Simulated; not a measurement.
# TiO: relaxation and properties, part 2 of 4

The task, for TiO: find the equilibrium cell and compute bands, density of states and charges.

DFT r2SCAN, scalar-relativistic, plane waves, PAW. Earlier steps stand in the parts before.

## Step 3: Rough relaxation on the coarse mesh

input.yaml reads:

```yaml
crystal:
  lattice:
    - [4.67, -2.071, 0.0]
    - [4.67, 2.071, 0.0]
    - [-1.7635559969, 0.0, 5.5830901162]
  atoms:
    - { symbol: Ti, position: [0.0, 0.0, 0.5] }
    - { symbol: Ti, position: [0.336, 0.336, 0.164] }
    - { symbol: Ti, position: [0.664, 0.664, 0.836] }
    - { symbol: Ti, position: [0.34, 0.34, 0.6666] }
    - { symbol: Ti, position: [0.66, 0.66, 0.3334] }
    - { symbol: O, position: [0.181, 0.181, 0.324] }
    - { symbol: O, position: [0.819, 0.819, 0.676] }
    - { symbol: O, position: [0.165, 0.165, 0.819] }
    - { symbol: O, position: [0.835, 0.835, 0.181] }
    - { symbol: O, position: [0.5, 0.5, 0.0] }
basis:
  ecutwfc: 500
kpoints:
  mp_grid: { grid: [6, 6, 4] }
hamiltonian:
  xc: r2scan
scf:
  occupations: { method: gaussian, width: 0.1 }
output:
  forces: true
  stress: true
  eigenvalues: true
relax:
  adjacent_minimum: "off"
  f_tol: 0.05
  max_steps: 80
  cell: { stress_tol: 0.5 }
```

On the command line:

```sh
$ dft run input.yaml --threads 2 --pin off --max-ram 5120MiB --backend cpu --events-out ev --progress --plain --runs-dir out
```

Standard output:

```text
Warning: RAYON_NUM_THREADS=2 ignored (pool sized by the plan → 2); use --threads N
Engine: dft, x86_64-unknown-linux-gnu
Pseudopotentials: kind: paw
Pseudopotential: Ti, paw, valence charge 12, recommended cutoff 500 eV (meta_gga), Ti.paw
Pseudopotential: O, paw, valence charge 6, recommended cutoff 500 eV (meta_gga), O.paw
Functional definition: r2SCAN
  parameter k0 = 0.174
  parameter k1 = 0.065
  parameter a1 = 4.9479
  exchange = r2scan_x(k0 = k0, k1 = k1, a1 = a1)
  correlation = r2scan_c
Crystal: 10 atoms, lattice volume = 107.994 Å³
Basis set: ecut = 500 eV, 2729 PW (Γ), exchange–correlation on 160×160×180 points (64 copies of the dense FFT grid, shifted against one another)
Bands: 55, of which v1, the nominal top of the filled ones, is band 45 counted from 1 (44 counted from 0)
Symmetry: 4 space group operations
Space group: C2/m (ITA 12), of the structure as read, at distance tolerance 4.8e-5 Å
k-points: 47 of 144
Non-local potential: Ti, projectors of the file, l = 0: 3, l = 1: 2, l = 2: 3, l = 3: 1
Non-local potential: O, projectors of the file, l = 0: 2, l = 1: 2, l = 2: 1
PAW form: soft (Blöchl's): semilocal exchange-correlation on the pseudo side does not see the compensation charge
PAW frozen core: Ti, regenerated for the run's functional (the file was generated under x = pbe(κ = 0.804, μ = 0.2195149727645171), c = pbe(β = 0.06672455060314922))
PAW frozen core: O, regenerated for the run's functional (the file was generated under x = pbe(κ = 0.804, μ = 0.2195149727645171), c = pbe(β = 0.06672455060314922))
PAW one-centre angular grid: Ti, 590 points (default); XC on 160 Gauss nodes
PAW one-centre angular grid: O, 302 points (default); XC on 160 Gauss nodes
Initial density: superposition of atomic densities (neutral atoms: chi_scale 0, normalization atom), corrected by the library's trained network
Initial wavefunctions: pseudopotential atomic-orbital guess
Functional: x = r2scan, c = r2scan; τ floored in thin density (d = 2e-4 eV/Å³)
SCF iter   1: F=—  HF=-15378.422324 eV  |F-HF|=—  |Δ(HF+E_count)|=         —  Δρ=2.39e-2  dr2=8.29e-1  dr2_τ=4.83e-1  ethr=1.77e-3  ⟨swp⟩=5.0  Hψ=9828  notcnv=0
preconditioner: auto → LDOS  [metal: Δε(μ)=0.010 eV  Ē_g=10.376 eV  σ=0.100 eV  W_gap=0.06  n_scr=36 (ndim 8)  ℏωp=25.3 eV  f_vac=0.021  D(μ)=4.53/eV (n_scr^D=38)  β→1.0]
SCF iter   2: F=—  HF=-15378.770809 eV  |F-HF|=—  |Δ(HF+E_count)|=   3.48e-1  Δρ=1.63e-2  dr2=3.87e-1  dr2_τ=4.37e-2  ethr=9.21e-4  ⟨swp⟩=3.0  Hψ=5494  notcnv=0  defer=146
SCF iter   3: F=—  HF=-15378.725341 eV  |F-HF|=—  |Δ(HF+E_count)|=   4.55e-2  Δρ=3.22e-3  dr2=1.68e-2  dr2_τ=7.55e-4  ethr=4.30e-4  ⟨swp⟩=2.3  Hψ=3708  notcnv=0  defer=146
SCF iter   4: F=—  HF=-15378.724120 eV  |F-HF|=—  |Δ(HF+E_count)|=   1.22e-3  Δρ=9.03e-4  dr2=7.78e-4  dr2_τ=9.00e-5  ethr=1.87e-5  ⟨swp⟩=2.1  Hψ=3964  notcnv=0  defer=145
SCF iter   5: F=—  HF=-15378.723908 eV  |F-HF|=—  |Δ(HF+E_count)|=   2.12e-4  Δρ=2.04e-4  dr2=5.11e-5  dr2_τ=2.21e-6  ethr=8.65e-7  ⟨swp⟩=2.0  Hψ=4326  notcnv=0  defer=145
SCF iter   6: F=—  HF=-15378.723895 eV  |F-HF|=—  |Δ(HF+E_count)|=   1.29e-5  Δρ=4.90e-5  dr2=1.83e-6  dr2_τ=5.37e-7  ethr=5.68e-8  ⟨swp⟩=2.0  Hψ=3475  notcnv=0  defer=145
SCF iter   7: F=—  HF=-15378.723896 eV  |F-HF|=—  |Δ(HF+E_count)|=   2.36e-7  Δρ=1.52e-5  dr2=2.77e-7  dr2_τ=1.93e-8  ethr=2.03e-9  ⟨swp⟩=2.0  Hψ=4341  notcnv=0  defer=145
SCF iter   8: F=-15378.723896 eV  HF=-15378.723896 eV  |F-HF|=8.46e-9  |Δ(HF+E_count)|=   4.07e-8  Δρ=3.48e-6  dr2=1.75e-8  dr2_τ=3.91e-10  ethr=1.11e-10  ⟨swp⟩=12.3  Hψ=10528  notcnv=0
SCF 1 converged in 8 iterations: F = -15378.723896 eV  dr2 = 1.75e-8
relax step   1: F+E_penalty+E_count = -15378.72389560 eV  Δ(F+E_penalty+E_count) = +0.000e0 eV  max|allowed force component| = 1.655e0 eV/Å  Δτ_max = 0.0000 Å  P = -1.389 GPa  Ω = 107.994 Å³  (8 SCF iters, dr2 threshold 1.00e-7 eV, accepted)
Crystal: 10 atoms, lattice volume = 106.090 Å³
Basis set: ecut = 500 eV, 2687 PW (Γ), exchange–correlation on 160×160×180 points (64 copies of the dense FFT grid, shifted against one another)
Initial density: handed on by an earlier stage of this run
Initial wavefunctions: those handed on with the density
iter 1 solved again at ethr=6.96e-4 eV; its pass at ethr=3.10e-3 eV (dr2=6.26e-1 eV) is discarded
SCF iter   1: F=—  HF=-15378.844399 eV  |F-HF|=—  |Δ(HF+E_count)|=         —  Δρ=1.80e-2  dr2=6.28e-1  dr2_τ=1.62e0  ethr=6.96e-4  ⟨swp⟩=1.2  Hψ=14234  notcnv=0
preconditioner: auto → LDOS  [metal: Δε(μ)=0.010 eV  Ē_g=10.118 eV  σ=0.100 eV  W_gap=0.06  n_scr=36 (ndim 8)  ℏωp=25.5 eV  f_vac=0.020  D(μ)=3.07/eV (n_scr^D=22)  β→1.0]
SCF iter   2: F=—  HF=-15379.276780 eV  |F-HF|=—  |Δ(HF+E_count)|=   4.32e-1  Δρ=2.20e-2  dr2=1.16e0  dr2_τ=4.34e-2  ethr=6.96e-4  ⟨swp⟩=3.5  Hψ=6301  notcnv=0  defer=45
SCF iter   3: F=—  HF=-15379.155156 eV  |F-HF|=—  |Δ(HF+E_count)|=   1.22e-1  Δρ=2.80e-3  dr2=8.58e-3  dr2_τ=9.69e-4  ethr=6.96e-4  ⟨swp⟩=2.5  Hψ=3752  notcnv=0  defer=123
SCF iter   4: F=—  HF=-15379.155847 eV  |F-HF|=—  |Δ(HF+E_count)|=   6.91e-4  Δρ=7.82e-4  dr2=5.42e-4  dr2_τ=5.32e-5  ethr=9.53e-6  ⟨swp⟩=2.0  Hψ=3437  notcnv=0  defer=123
SCF iter   5: F=—  HF=-15379.155920 eV  |F-HF|=—  |Δ(HF+E_count)|=   7.27e-5  Δρ=2.64e-4  dr2=7.97e-5  dr2_τ=8.34e-6  ethr=6.02e-7  ⟨swp⟩=2.0  Hψ=3997  notcnv=0  defer=123
SCF iter   6: F=—  HF=-15379.155923 eV  |F-HF|=—  |Δ(HF+E_count)|=   2.98e-6  Δρ=5.48e-5  dr2=1.45e-6  dr2_τ=3.27e-7  ethr=8.85e-8  ⟨swp⟩=2.0  Hψ=3834  notcnv=0  defer=123
SCF iter   7: F=-15379.155925 eV  HF=-15379.155925 eV  |F-HF|=1.57e-7  |Δ(HF+E_count)|=   2.14e-6  Δρ=2.00e-5  dr2=4.81e-7  dr2_τ=2.55e-8  ethr=1.11e-9  ⟨swp⟩=12.7  Hψ=11309  notcnv=0
SCF 2 converged in 7 iterations: F = -15379.155925 eV  dr2 = 4.81e-7
relax step   2: F+E_penalty+E_count = -15379.15592514 eV  Δ(F+E_penalty+E_count) = -4.320e-1 eV  max|allowed force component| = 9.719e-1 eV/Å  Δτ_max = 0.0815 Å  P = +1.388 GPa  Ω = 106.090 Å³  energy of the carried Pulay correction = +1.504e-3 eV  (7 SCF iters, dr2 threshold 1.00e-6 eV, accepted)
Crystal: 10 atoms, lattice volume = 107.365 Å³
Basis set: ecut = 500 eV, 2717 PW (Γ), exchange–correlation on 160×160×180 points (64 copies of the dense FFT grid, shifted against one another)
iter 1 solved again at ethr=4.27e-4 eV; its pass at ethr=3.10e-3 eV (dr2=3.84e-1 eV) is discarded
SCF iter   1: F=—  HF=-15378.607832 eV  |F-HF|=—  |Δ(HF+E_count)|=         —  Δρ=1.85e-2  dr2=3.82e-1  dr2_τ=3.32e0  ethr=4.27e-4  ⟨swp⟩=1.1  Hψ=15163  notcnv=0
preconditioner: auto → LDOS  [metal: Δε(μ)=0.065 eV  Ē_g=9.989 eV  σ=0.100 eV  W_gap=0.35  n_scr=36 (ndim 8)  ℏωp=25.3 eV  f_vac=0.026  D(μ)=1.34/eV (n_scr^D=4)  β→1.0]
SCF iter   2: F=—  HF=-15379.551696 eV  |F-HF|=—  |Δ(HF+E_count)|=   9.44e-1  Δρ=3.12e-2  dr2=2.15e0  dr2_τ=6.48e-2  ethr=4.25e-4  ⟨swp⟩=3.4  Hψ=7492  notcnv=0  defer=105  recentre
SCF iter   3: F=—  HF=-15379.289097 eV  |F-HF|=—  |Δ(HF+E_count)|=   2.63e-1  Δρ=8.86e-3  dr2=9.33e-2  dr2_τ=4.01e-3  ethr=4.25e-4  ⟨swp⟩=3.4  Hψ=4779  notcnv=0  defer=139
SCF iter   4: F=—  HF=-15379.287610 eV  |F-HF|=—  |Δ(HF+E_count)|=   1.49e-3  Δρ=2.40e-3  dr2=4.24e-3  dr2_τ=5.44e-4  ethr=1.04e-4  ⟨swp⟩=2.0  Hψ=3730  notcnv=0  defer=124
SCF iter   5: F=—  HF=-15379.287415 eV  |F-HF|=—  |Δ(HF+E_count)|=   1.95e-4  Δρ=7.47e-4  dr2=3.39e-4  dr2_τ=8.21e-5  ethr=4.71e-6  ⟨swp⟩=2.0  Hψ=3651  notcnv=0  defer=124
SCF iter   6: F=—  HF=-15379.287501 eV  |F-HF|=—  |Δ(HF+E_count)|=   8.55e-5  Δρ=2.17e-4  dr2=3.77e-5  dr2_τ=3.12e-6  ethr=3.76e-7  ⟨swp⟩=2.0  Hψ=3746  notcnv=0  defer=124
SCF iter   7: F=—  HF=-15379.287515 eV  |F-HF|=—  |Δ(HF+E_count)|=   1.41e-5  Δρ=9.58e-5  dr2=1.08e-5  dr2_τ=9.40e-7  ethr=4.19e-8  ⟨swp⟩=2.0  Hψ=3396  notcnv=0  defer=124
SCF iter   8: F=—  HF=-15379.287516 eV  |F-HF|=—  |Δ(HF+E_count)|=   1.75e-6  Δρ=3.45e-5  dr2=1.58e-6  dr2_τ=9.51e-8  ethr=1.20e-8  ⟨swp⟩=2.1  Hψ=3239  notcnv=0  defer=124
SCF iter   9: F=-15379.287516 eV  HF=-15379.287517 eV  |F-HF|=4.83e-8  |Δ(HF+E_count)|=   1.20e-7  Δρ=1.19e-5  dr2=1.30e-7  dr2_τ=5.41e-9  ethr=1.11e-9  ⟨swp⟩=12.5  Hψ=10647  notcnv=0
SCF 3 converged in 9 iterations: F = -15379.287516 eV  dr2 = 1.30e-7
relax step   3: F+E_penalty+E_count = -15379.28751647 eV  Δ(F+E_penalty+E_count) = -1.316e-1 eV  max|allowed force component| = 5.433e-1 eV/Å  Δτ_max = 0.1214 Å  P = -0.788 GPa  Ω = 107.365 Å³  energy of the carried Pulay correction = +4.946e-4 eV  (9 SCF iters, dr2 threshold 1.00e-6 eV, accepted)
[... 13 lines left out ...]
relax step   4: F+E_penalty+E_count = -15379.32492551 eV  Δ(F+E_penalty+E_count) = -3.741e-2 eV  max|allowed force component| = 2.677e-1 eV/Å  Δτ_max = 0.0575 Å  P = -0.259 GPa  Ω = 106.928 Å³  energy of the carried Pulay correction = +8.396e-4 eV  (8 SCF iters, dr2 threshold 1.00e-6 eV, accepted)
[... 11 lines left out ...]
relax step   5: F+E_penalty+E_count = -15379.34805372 eV  Δ(F+E_penalty+E_count) = -2.313e-2 eV  max|allowed force component| = 3.217e-2 eV/Å  Δτ_max = 0.0216 Å  P = +0.064 GPa  Ω = 106.762 Å³  energy of the carried Pulay correction = +9.709e-4 eV  (6 SCF iters, dr2 threshold 1.00e-6 eV, accepted)
Initial wavefunctions: pseudopotential atomic-orbital guess (no wavefunctions were taken with the density)
iter 1 solved again at ethr=1.73e-7 eV; its pass at ethr=3.10e-3 eV (dr2=1.55e-4 eV) is discarded
SCF iter   1: F=—  HF=-15379.347162 eV  |F-HF|=—  |Δ(HF+E_count)|=         —  Δρ=5.26e-5  dr2=9.89e-7  dr2_τ=1.29e-6  ethr=1.73e-7  ⟨swp⟩=4.4  Hψ=16508  notcnv=0
preconditioner: auto → LDOS  [metal: Δε(μ)=0.029 eV  Ē_g=10.117 eV  σ=0.100 eV  W_gap=0.16  n_scr=36 (ndim 8)  ℏωp=25.4 eV  f_vac=0.024  D(μ)=1.50/eV (n_scr^D=6)  β→1.0]
SCF iter   2: F=—  HF=-15379.347149 eV  |F-HF|=—  |Δ(HF+E_count)|=   1.35e-5  Δρ=4.09e-5  dr2=1.58e-6  dr2_τ=1.60e-7  ethr=1.10e-9  ⟨swp⟩=3.5  Hψ=5592  notcnv=0
SCF iter   3: F=—  HF=-15379.347148 eV  |F-HF|=—  |Δ(HF+E_count)|=   3.05e-7  Δρ=1.57e-5  dr2=2.97e-7  dr2_τ=2.12e-8  ethr=1.10e-9  ⟨swp⟩=2.0  Hψ=3765  notcnv=0
SCF iter   4: F=—  HF=-15379.347148 eV  |F-HF|=—  |Δ(HF+E_count)|=   2.07e-8  Δρ=1.07e-5  dr2=2.16e-7  dr2_τ=8.11e-9  ethr=3.30e-10  ⟨swp⟩=2.0  Hψ=3499  notcnv=0
SCF iter   5: F=-15379.347148 eV  HF=-15379.347148 eV  |F-HF|=2.96e-9  |Δ(HF+E_count)|=   2.45e-8  Δρ=1.81e-6  dr2=4.09e-9  dr2_τ=2.34e-10  ethr=1.11e-11  ⟨swp⟩=6.6  Hψ=10588  notcnv=0
SCF 6 converged in 5 iterations: F = -15379.347148 eV  dr2 = 4.09e-9
relax step   6: F+E_penalty+E_count = -15379.34714823 eV  Δ(F+E_penalty+E_count) = +9.055e-4 eV  max|allowed force component| = 3.185e-2 eV/Å  Δτ_max = 0.0000 Å  P = +0.061 GPa  Ω = 106.762 Å³  stress off target by 1.02e-1 GPa  SCF on the basis re-selected at this cell (its energy is not comparable with the rows above)  (5 SCF iters)
basis re-selected at this cell: Δ(F+E_penalty+E_count) = +9.055e-4 eV, ΔP = -0.003 GPa vs the last step (what re-selecting the basis moved, of the pressure what is left beyond the Pulay correction that the steps carried, after the strain that the cell walked since its last selection, with what the two solves' SCF thresholds leave and, on support functions, any second-order correction that the steps lacked; it is no measure of the basis error at this ecutwfc). This SCF's stress stands 1.02e-1 GPa from its target on what of the cell is left free (relax.cell.stress_tol is 5.00e-1 GPa) and its largest allowed force component is 3.19e-2 eV/Å (relax.f_tol is 5.00e-2 eV/Å): within both
SCF converged after 5 iterations
Free energy (F): -15379.347148 eV
Harris-Foulkes:  -15379.347148 eV  (|F-HF|=2.96e-9)
Internal energy: -15379.339663 eV  (E = F + TS)
E sigma→0 (E₀):  -15379.343406 eV
Entropy (-TS):   -0.007485 eV (-0.749 meV/atom)
Fermi energy:    14.909724 eV
--- Per-component energies (eV) ---
  E_band       = -752.444233
  E_kinetic    = 2262.399800
  E_local      = -5360.070425  (includes V_loc(G=0)·N_el)
  E_nonlocal   = 271.756093
  E_hartree    = 2141.591011
  E_xc         = -839.740747
  E_vxc        = -1203.350948  (∫ρ·V_xc dr)
  E_paw        = -6084.534928  (= ΣΔE_a)
  E_vpaw       = -1085.878140  (= ΣTr[D̂ρ^β])
  E_aug_tail   = 0.005624  (compensation charges beyond the density's cutoff)
  E_vtau       = 79.513938  (kinetic-family band-sum trace: ∫τ·v_τ [+ j·A + Jᵃ·Aᵃ] dr)
  E_ewald      = -7769.319102
  E_core_change = -1.426990  (= ΣΔE_core)
  E_smearing   = -0.007485  (= −TS)
  E_closure    = 0.000000  (closes the sum)
  Σ components = -15379.347148   (vs F -15379.347148, Δ=0.00e0)
--- Forces (eV/Å), atoms counted from 1 ---
  atom   1  Ti     0.00000000     0.00000000     0.00000000
  atom   2  Ti    -0.00411411    -0.00000000     0.01021671
  atom   3  Ti     0.00411411     0.00000000    -0.01021671
  atom   4  Ti    -0.03185472    -0.00000000    -0.01656693
  atom   5  Ti     0.03185472     0.00000000     0.01656693
  atom   6  O      0.02697249     0.00000000     0.00690613
  atom   7  O     -0.02697249    -0.00000000    -0.00690613
  atom   8  O      0.01429301     0.00000000    -0.00928864
  atom   9  O     -0.01429301    -0.00000000     0.00928864
  atom  10  O     -0.00000000     0.00000000     0.00000000
  max |Σ_I F_I| component: 1.73e-18 eV/Å
--- Stress (GPa, compression-positive) ---
        0.069081       0.000000       0.012237
        0.000000       0.014667      -0.000000
        0.012237      -0.000000       0.097915
  P = ⅓ Tr σ = 0.0606 GPa (0.606 kbar)
--- Band table (eV; the first three rows and the last of 47) ---
  k-point 0: bands = ["-45.3182", "-45.2625", "-45.1502", "-45.1498", "-44.4978", "-21.0086", "-20.7930", "-20.7220", "-20.6275", "-20.6105", "-20.5759", "-20.5394", "-20.5213", "-20.4201", "-20.2431", "-20.2059", "-20.0116", "-19.9376", "-19.8696", "-19.3293", "-7.7607", "-6.9435", "-6.8967", "-6.7291", "-6.3492", "6.8907", "7.0552", "7.0982", "7.2075", "7.3005", "7.5762", "8.0318", "8.4398", "8.5602", "8.7347", "8.8903", "9.2004", "9.6675", "9.8336", "9.9921", "11.5908", "12.8419", "14.1798", "14.2711", "14.2883", "14.9278", "15.4125", "15.5507", "15.8157", "15.8418", "16.3467", "16.6276", "16.7125", "16.8272", "16.8910"]
  k-point 1: bands = ["-45.3101", "-45.2692", "-45.1557", "-45.1459", "-44.4977", "-20.9567", "-20.7747", "-20.7176", "-20.6396", "-20.6237", "-20.5680", "-20.5382", "-20.4818", "-20.4618", "-20.2536", "-20.2263", "-20.0306", "-19.9562", "-19.8670", "-19.3296", "-7.6437", "-7.0187", "-6.8563", "-6.7679", "-6.3966", "7.0497", "7.1472", "7.2005", "7.2581", "7.4931", "7.6688", "8.0459", "8.1557", "8.5250", "8.7293", "8.9996", "9.0203", "9.4801", "9.5987", "9.7037", "11.8474", "13.1519", "14.1166", "14.3331", "14.3660", "14.9924", "15.3124", "15.4983", "15.5961", "15.9350", "16.3314", "16.4680", "16.7232", "16.8169", "17.0193"]
  k-point 2: bands = ["-45.2958", "-45.2822", "-45.1580", "-45.1450", "-44.4977", "-20.8611", "-20.8186", "-20.7122", "-20.6358", "-20.5745", "-20.5619", "-20.5611", "-20.5382", "-20.4170", "-20.3152", "-20.2228", "-20.0480", "-19.9741", "-19.8648", "-19.3299", "-7.4622", "-7.1565", "-6.8334", "-6.7898", "-6.4451", "7.1824", "7.2497", "7.3230", "7.4774", "7.5750", "7.9483", "7.9874", "7.9969", "8.2573", "8.7244", "8.8024", "9.0957", "9.3141", "9.3721", "9.4618", "11.9949", "13.4903", "14.1784", "14.3621", "14.3886", "15.0826", "15.1401", "15.2341", "15.8133", "15.8798", "16.2559", "16.3857", "16.5865", "16.9849", "17.0210"]
  k-point 46: bands = ["-45.2909", "-45.2610", "-45.1747", "-45.1532", "-44.4994", "-20.8477", "-20.7543", "-20.7232", "-20.7118", "-20.6779", "-20.5255", "-20.5182", "-20.4928", "-20.3710", "-20.3343", "-20.1453", "-20.1235", "-19.9650", "-19.9200", "-19.3294", "-7.2121", "-7.1570", "-7.0531", "-6.7484", "-6.4870", "6.6361", "6.9646", "7.4583", "7.4609", "7.4770", "7.7133", "8.2122", "8.3366", "8.6966", "8.9428", "9.0510", "9.2211", "9.3161", "9.4187", "9.4864", "11.8202", "13.2997", "13.3220", "13.9080", "14.0863", "14.5204", "14.8898", "15.5982", "15.5984", "16.6398", "16.8127", "16.8328", "16.8722", "16.9090", "17.2013"]
--- Relaxed structure (5 steps of the walk, 5 accepted, 1 SCFs on fresh bases) ---
  F+E_penalty+E_count = -15379.34714823 eV   max|allowed force component| = 3.185e-2 eV/Å   (the final SCF, on the basis selected at the relaxed cell)
  cell:  # Å, volume = 106.7617 Å³
    - [4.647015312646188, -2.0646398014002036, 0.0032304598883571797]
    - [4.647015312646188, 2.0646398014002036, 0.003230459888357176]
    - [-1.7510140842890463, -4.566699506173881e-18, 5.562523530005683]
  atoms:
    - { symbol: Ti, position: [1.3877787807814457e-17, 1.3877787807814457e-17, 0.5] }
    - { symbol: Ti, position: [0.3410741567397849, 0.3410741567397849, 0.1771242903603385] }
    - { symbol: Ti, position: [0.6589258432602151, 0.6589258432602151, 0.8228757096396615] }
    - { symbol: Ti, position: [0.35501322015781633, 0.35501322015781633, 0.672635440878419] }
    - { symbol: Ti, position: [0.6449867798421837, 0.6449867798421837, 0.327364559121581] }
    - { symbol: O, position: [0.1739446105019542, 0.1739446105019542, 0.3465858198931624] }
    - { symbol: O, position: [0.8260553894980456, 0.8260553894980456, 0.6534141801068377] }
    - { symbol: O, position: [0.17627301608902501, 0.17627301608902501, 0.8311341293703666] }
    - { symbol: O, position: [0.8237269839109749, 0.8237269839109749, 0.16886587062963335] }
    - { symbol: O, position: [0.49999999999999994, 0.49999999999999994, -5.421010862427522e-19] }
```

Run time: 4.3 min. Hardware: 2 threads of Intel Xeon at 2.50GHz (Skylake/Cascade Lake), shared host; peak memory 0.91 GiB.

The steps of the relaxation:

| step | E - E(step 1) (eV/cell) | largest force component (eV/Å) | pressure (GPa) | volume (Å³) |
| --- | --- | --- | --- | --- |
| 1 | 0.0000 | 1.6553 | -1.39 | 107.99 |
| 2 | -0.4320 | 0.9719 | 1.39 | 106.09 |
| 3 | -0.5636 | 0.5433 | -0.79 | 107.36 |
| 4 | -0.6010 | 0.2677 | -0.26 | 106.93 |
| 5 | -0.6242 | 0.0322 | 0.06 | 106.76 |
| 6 | -0.6233 | 0.0319 | 0.06 | 106.76 |

Step 1 is the start. Step 6 repeats the geometry before it on a plane-wave basis chosen anew for that cell, so its energy need not be comparable with the rows above.

Lengths and angles in the start's conventional setting:

|  | before | after | change |
| --- | --- | --- | --- |
| a (Å) | 9.340 | 9.294 | -0.5 % |
| b (Å) | 4.142 | 4.129 | -0.3 % |
| c (Å) | 5.855 | 5.832 | -0.4 % |
| β (°) | 107.53 | 107.43 | -0.1 % |
| volume (Å³/atom) | 10.80 | 10.68 | -1.1 % |
| shortest distance (Å) | 1.947 | 1.980 | +1.7 % |
| space group (0.01 Å) | C2/m | C2/m | same |

The run keeps the 4 symmetry operations of the start, so it could not have lowered the symmetry.

(Continued in part 3 of 4.)
